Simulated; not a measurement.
# CH₆OSi₂: single points with varied inputs, part 2 of 2

Gaussian basis; the settings change from run to run. The steps go on from the part before.

## Step 7: wB97X-V/def2-TZVPP

Contents of in.yaml:

```yaml
crystal:
  periodic: [false, false, false]
  atoms:
    - {symbol: C, position_ang: [-0.792505, 0.706380, -0.635658]}
    - {symbol: O, position_ang: [-0.791142, -0.706253, -0.941190]}
    - {symbol: Si, position_ang: [0.361715, -1.416636, 0.041768]}
    - {symbol: Si, position_ang: [0.567906, 0.793318, 0.727050]}
    - {symbol: H, position_ang: [-0.558225, 1.276212, -1.539582]}
    - {symbol: H, position_ang: [-1.787961, 1.005781, -0.294954]}
    - {symbol: H, position_ang: [1.444037, -2.075611, -0.740450]}
    - {symbol: H, position_ang: [-0.222688, -2.443747, 0.947856]}
    - {symbol: H, position_ang: [0.090363, 1.219078, 2.070086]}
    - {symbol: H, position_ang: [1.771602, 1.590379, 0.368074]}
basis:
  gaussian: {orbitals: def2-TZVPP}
hamiltonian: {xc: {name: wB97X-V}}
output: {forces: true}
```

The run is started by

```bash
$ dft run in.yaml --threads 2 --pin off --events-out ev --progress --plain --max-ram 4352MiB
```

Log (excerpt; [...] marks lines left out):

```text
Functional definition: wB97X-V
  name "wB97X-V"
  cite "Mardirossian & Head-Gordon, Phys. Chem. Chem. Phys. 16, 9904 (2014) doi:10.1039/C3CP54374A"
  cite "Becke, J. Chem. Phys. 107, 8554 (1997) doi:10.1063/1.475007"
  cite "Vydrov & Van Voorhis, J. Chem. Phys. 133, 244103 (2010) doi:10.1063/1.3521275"
[...]
      + integral(e_c_pw_opposite_spin*poly(b97_u_opposite, cos0, cos1)) + vv10(b, c)
1267 factors; their error is unknown
296 factors; integrals over basis functions are off by at most 1.1e-5 eV
[...]
mean field -18935.26731890 eV, -695.8582391846 hartree, gradient 1.8e-5 eV, S^2 0.000000; 0 other end points of the search recorded, 0 dependent functions left out
[...]
reference -18935.26731663 eV, -695.8582391011 hartree; 24, 24 occupied and 206, 206 virtual orbitals, 1267 factors
Total energy: -18935.26731663 eV, -695.8582391011 hartree
Atom 0 at    -0.792505     0.706380    -0.635658 Å, force    -0.014033     0.300105     0.051429 eV/Å
Atom 1 at    -0.791142    -0.706253    -0.941190 Å, force    -0.002053    -0.185529    -0.042793 eV/Å
Atom 2 at     0.361715    -1.416636     0.041768 Å, force     0.062244    -0.112190     0.037454 eV/Å
Atom 3 at     0.567906     0.793318     0.727050 Å, force     0.035648    -0.019579     0.030812 eV/Å
Atom 4 at    -0.558225     1.276212    -1.539582 Å, force    -0.018057    -0.001929    -0.017137 eV/Å
Atom 5 at    -1.787961     1.005781    -0.294954 Å, force    -0.016977    -0.001693    -0.018103 eV/Å
Atom 6 at     1.444037    -2.075611    -0.740450 Å, force    -0.035267     0.023209     0.032242 eV/Å
Atom 7 at    -0.222688    -2.443747     0.947856 Å, force     0.025431     0.036317    -0.028929 eV/Å
Atom 8 at     0.090363     1.219078     2.070086 Å, force     0.010446    -0.012944    -0.051853 eV/Å
Atom 9 at     1.771602     1.590379     0.368074 Å, force    -0.047382    -0.025769     0.006879 eV/Å
Dipole moment:     0.121831     0.206316     0.164989 e Å
```

Run time: 18 s. Hardware: 2 threads of Arm Neoverse V1, shared host; peak memory 0.75 GiB.

Largest force 0.305 eV/Å, dipole 1.40 D.

## Step 8: LC-wPBE/STO-3G

Changes to in.yaml since step 7:

```diff
@@ -14,4 +14,3 @@
 basis:
-  gaussian: {orbitals: def2-TZVPP}
-hamiltonian: {xc: {name: wB97X-V}}
-output: {forces: true}
+  gaussian: {orbitals: STO-3G}
+hamiltonian: {xc: {name: LC-wPBE}}
```

Same command.

Log (excerpt; [...] marks lines left out):

```text
Functional definition: LC-wPBE
  name "LC-wPBE"
  cite "Vydrov & Scuseria, J. Chem. Phys. 125, 234109 (2006) doi:10.1063/1.2409292"
  cite "Heyd & Scuseria, J. Chem. Phys. 120, 7274 (2004) doi:10.1063/1.1668634"
  cite "Ernzerhof & Perdew, J. Chem. Phys. 109, 3313 (1998) doi:10.1063/1.476928"
  cite "Perdew, Burke & Ernzerhof, Phys. Rev. Lett. 77, 3865 (1996) doi:10.1103/PhysRevLett.77.3865"
  parent pbe
[...]
420 factors; integrals over basis functions are off by at most 3.2e-5 eV
197 factors; integrals over basis functions are off by at most 1.6e-6 eV
[...]
mean field -18704.79667091 eV, -687.3885990892 hartree, gradient 2.2e-5 eV, S^2 0.000000; 0 other end points of the search recorded, 0 dependent functions left out
reference -18704.79667091 eV, -687.3885990894 hartree; 24, 24 occupied and 10, 10 virtual orbitals, 420 factors
Total energy: -18704.79667091 eV, -687.3885990894 hartree
```

It took 0.8 s on 2 threads of Arm Neoverse V1, shared host.

## Step 9: LC-wPBE/aug-pcseg-2

Changes to in.yaml since step 8:

```diff
@@ -14,3 +14,4 @@
 basis:
-  gaussian: {orbitals: STO-3G}
+  gaussian: {orbitals: aug-pcseg-2}
 hamiltonian: {xc: {name: LC-wPBE}}
+output: {forces: true}
```

Launched as before.

Log (excerpt; [...] marks lines left out):

```text
Functional definition: LC-wPBE
  name "LC-wPBE"
  cite "Vydrov & Scuseria, J. Chem. Phys. 125, 234109 (2006) doi:10.1063/1.2409292"
  cite "Heyd & Scuseria, J. Chem. Phys. 120, 7274 (2004) doi:10.1063/1.1668634"
  cite "Ernzerhof & Perdew, J. Chem. Phys. 109, 3313 (1998) doi:10.1063/1.476928"
  cite "Perdew, Burke & Ernzerhof, Phys. Rev. Lett. 77, 3865 (1996) doi:10.1103/PhysRevLett.77.3865"
  parent pbe
[...]
1433 factors; their error is unknown
773 factors; integrals over basis functions are off by at most 3.7e-5 eV
[...]
mean field -18932.30191463 eV, -695.7492625874 hartree, gradient 6.3e-5 eV, S^2 0.000000; 0 other end points of the search recorded, 0 dependent functions left out
[...]
reference -18932.30191464 eV, -695.7492625877 hartree; 24, 24 occupied and 306, 306 virtual orbitals, 1433 factors
Total energy: -18932.30191464 eV, -695.7492625877 hartree
Atom 0 at    -0.792505     0.706380    -0.635658 Å, force     0.042477     0.096729     0.063063 eV/Å
Atom 1 at    -0.791142    -0.706253    -0.941190 Å, force     0.098976     0.043594     0.106621 eV/Å
Atom 2 at     0.361715    -1.416636     0.041768 Å, force    -0.010810     0.038764    -0.001743 eV/Å
Atom 3 at     0.567906     0.793318     0.727050 Å, force    -0.089206    -0.125935    -0.115652 eV/Å
Atom 4 at    -0.558225     1.276212    -1.539582 Å, force    -0.033594    -0.052299     0.069189 eV/Å
Atom 5 at    -1.787961     1.005781    -0.294954 Å, force     0.077469    -0.027854    -0.043089 eV/Å
Atom 6 at     1.444037    -2.075611    -0.740450 Å, force    -0.066385     0.048929     0.059506 eV/Å
Atom 7 at    -0.222688    -2.443747     0.947856 Å, force     0.045462     0.073337    -0.053458 eV/Å
Atom 8 at     0.090363     1.219078     2.070086 Å, force     0.025730    -0.034809    -0.100951 eV/Å
Atom 9 at     1.771602     1.590379     0.368074 Å, force    -0.090120    -0.060455     0.016514 eV/Å
Dipole moment:     0.129109     0.211039     0.173192 e Å
```

It took 16 s on 2 threads of Arm Neoverse V1, shared host; peak memory 1 GiB.

Largest force 0.193 eV/Å, dipole 1.45 D.

## Step 10: LC-wPBE/def2-SVPD

Options: coordinates scaled by 0.92, finite nuclei.

Contents of in.yaml:

```yaml
crystal:
  periodic: [false, false, false]
  atoms:
    - {symbol: C, position_ang: [-0.729105, 0.649870, -0.584805]}
    - {symbol: O, position_ang: [-0.727850, -0.649753, -0.865894]}
    - {symbol: Si, position_ang: [0.332778, -1.303305, 0.038426]}
    - {symbol: Si, position_ang: [0.522474, 0.729852, 0.668886]}
    - {symbol: H, position_ang: [-0.513567, 1.174115, -1.416416]}
    - {symbol: H, position_ang: [-1.644924, 0.925318, -0.271357]}
    - {symbol: H, position_ang: [1.328514, -1.909562, -0.681214]}
    - {symbol: H, position_ang: [-0.204873, -2.248247, 0.872028]}
    - {symbol: H, position_ang: [0.083134, 1.121552, 1.904479]}
    - {symbol: H, position_ang: [1.629873, 1.463149, 0.338628]}
basis:
  gaussian: {orbitals: def2-SVPD, nuclear_model: gaussian}
hamiltonian: {xc: {name: LC-wPBE}}
output: {forces: true}
```

Same command.

Log (excerpt; [...] marks lines left out):

```text
Functional definition: LC-wPBE
  name "LC-wPBE"
  cite "Vydrov & Scuseria, J. Chem. Phys. 125, 234109 (2006) doi:10.1063/1.2409292"
  cite "Heyd & Scuseria, J. Chem. Phys. 120, 7274 (2004) doi:10.1063/1.1668634"
  cite "Ernzerhof & Perdew, J. Chem. Phys. 109, 3313 (1998) doi:10.1063/1.476928"
  cite "Perdew, Burke & Ernzerhof, Phys. Rev. Lett. 77, 3865 (1996) doi:10.1103/PhysRevLett.77.3865"
  parent pbe
[...]
1194 factors; their error is unknown
659 factors; integrals over basis functions are off by at most 8.9e-6 eV
[...]
mean field -18920.55576292 eV, -695.3175994738 hartree, gradient 2.6e-5 eV, S^2 0.000000; 0 other end points of the search recorded, 0 dependent functions left out
[...]
reference -18920.55576292 eV, -695.3175994741 hartree; 24, 24 occupied and 115, 115 virtual orbitals, 1194 factors
Total energy: -18920.55576292 eV, -695.3175994741 hartree
Atom 0 at    -0.729105     0.649870    -0.584805 Å, force    -0.000862     1.503084     0.326482 eV/Å
Atom 1 at    -0.727850    -0.649753    -0.865894 Å, force    -4.423395    -2.387888    -4.883010 eV/Å
Atom 2 at     0.332778    -1.303305     0.038426 Å, force     3.338393    -2.804175     2.684362 eV/Å
Atom 3 at     0.522474     0.729852     0.668886 Å, force     1.518026     0.749761     1.661832 eV/Å
Atom 4 at    -0.513567     1.174115    -1.416416 Å, force     0.791187     2.478363    -3.388149 eV/Å
Atom 5 at    -1.644924     0.925318    -0.271357 Å, force    -3.807176     1.467425     1.265996 eV/Å
Atom 6 at     1.328514    -1.909562    -0.681214 Å, force     2.239439    -1.352172    -1.514460 eV/Å
Atom 7 at    -0.204873    -2.248247     0.872028 Å, force    -1.109755    -2.092434     1.878668 eV/Å
Atom 8 at     0.083134     1.121552     1.904479 Å, force    -0.958969     0.846659     2.690834 eV/Å
Atom 9 at     1.629873     1.463149     0.338628 Å, force     2.413112     1.591376    -0.722554 eV/Å
Dipole moment:     0.069275     0.202698     0.112329 e Å
```

Wall time 3.7 s (2 threads of Arm Neoverse V1, shared host).

Largest force 7.008 eV/Å, dipole 1.16 D.

## Step 11: The runs in one table

```
               level  charge  multiplicity  geometry  functions  energy (eV)     time
     HF/x2c-TZVPPall       0             1   relaxed        230   -18923.431      7 s
    r2SCAN50/cc-pVTZ       0             1    shaken        212   -18934.056      7 s
PBE0-DH/ANO-RCC-VTZP       1             2    shaken        212   -18910.337  1.7 min
        RPBE/pcseg-2      -1             2    shaken        212   -18937.047     33 s
          PBE0/6-31G       0             1    shaken         56   -18922.344    1.6 s
  wB97X-V/def2-TZVPP       0             1   relaxed        230   -18935.267     18 s
      LC-wPBE/STO-3G       0             1   relaxed         34   -18704.797    0.8 s
 LC-wPBE/aug-pcseg-2       0             1   relaxed        330   -18932.302     16 s
   LC-wPBE/def2-SVPD       0             1    scaled        139   -18920.556    3.7 s
```

## Step 12: Outcome

The summary covers parts 1 to 2.

```
                                         quantity                          value
                                             runs                              9
                                         quickest          LC-wPBE/STO-3G, 0.8 s
                                          slowest  PBE0-DH/ANO-RCC-VTZP, 1.7 min
spread of total energies, same state and geometry                       230.5 eV
                  dipole, same state and geometry                 1.40 to 1.62 D
```

In words: Run time spans a factor of 129, from LC-wPBE/STO-3G to PBE0-DH/ANO-RCC-VTZP. The jobs differ in tasks and options as well as level. Total energies at one charge and spin differ by 230 eV between levels, so only differences within one level mean anything. Some of these runs are scalar-relativistic and others not, which shifts the totals of all-electron atoms past neon by eV; core potentials, where a basis has them, take the core out of the total altogether. At the PBE0-D4/def2-TZVP geometry and in the same state, runs without warnings or point charges leave forces up to 0.85 eV/Å (HF/x2c-TZVPPall), against 7.0 eV/Å where the atoms were moved. At that geometry and state the dipole changes by 16 % between the lowest and highest value.
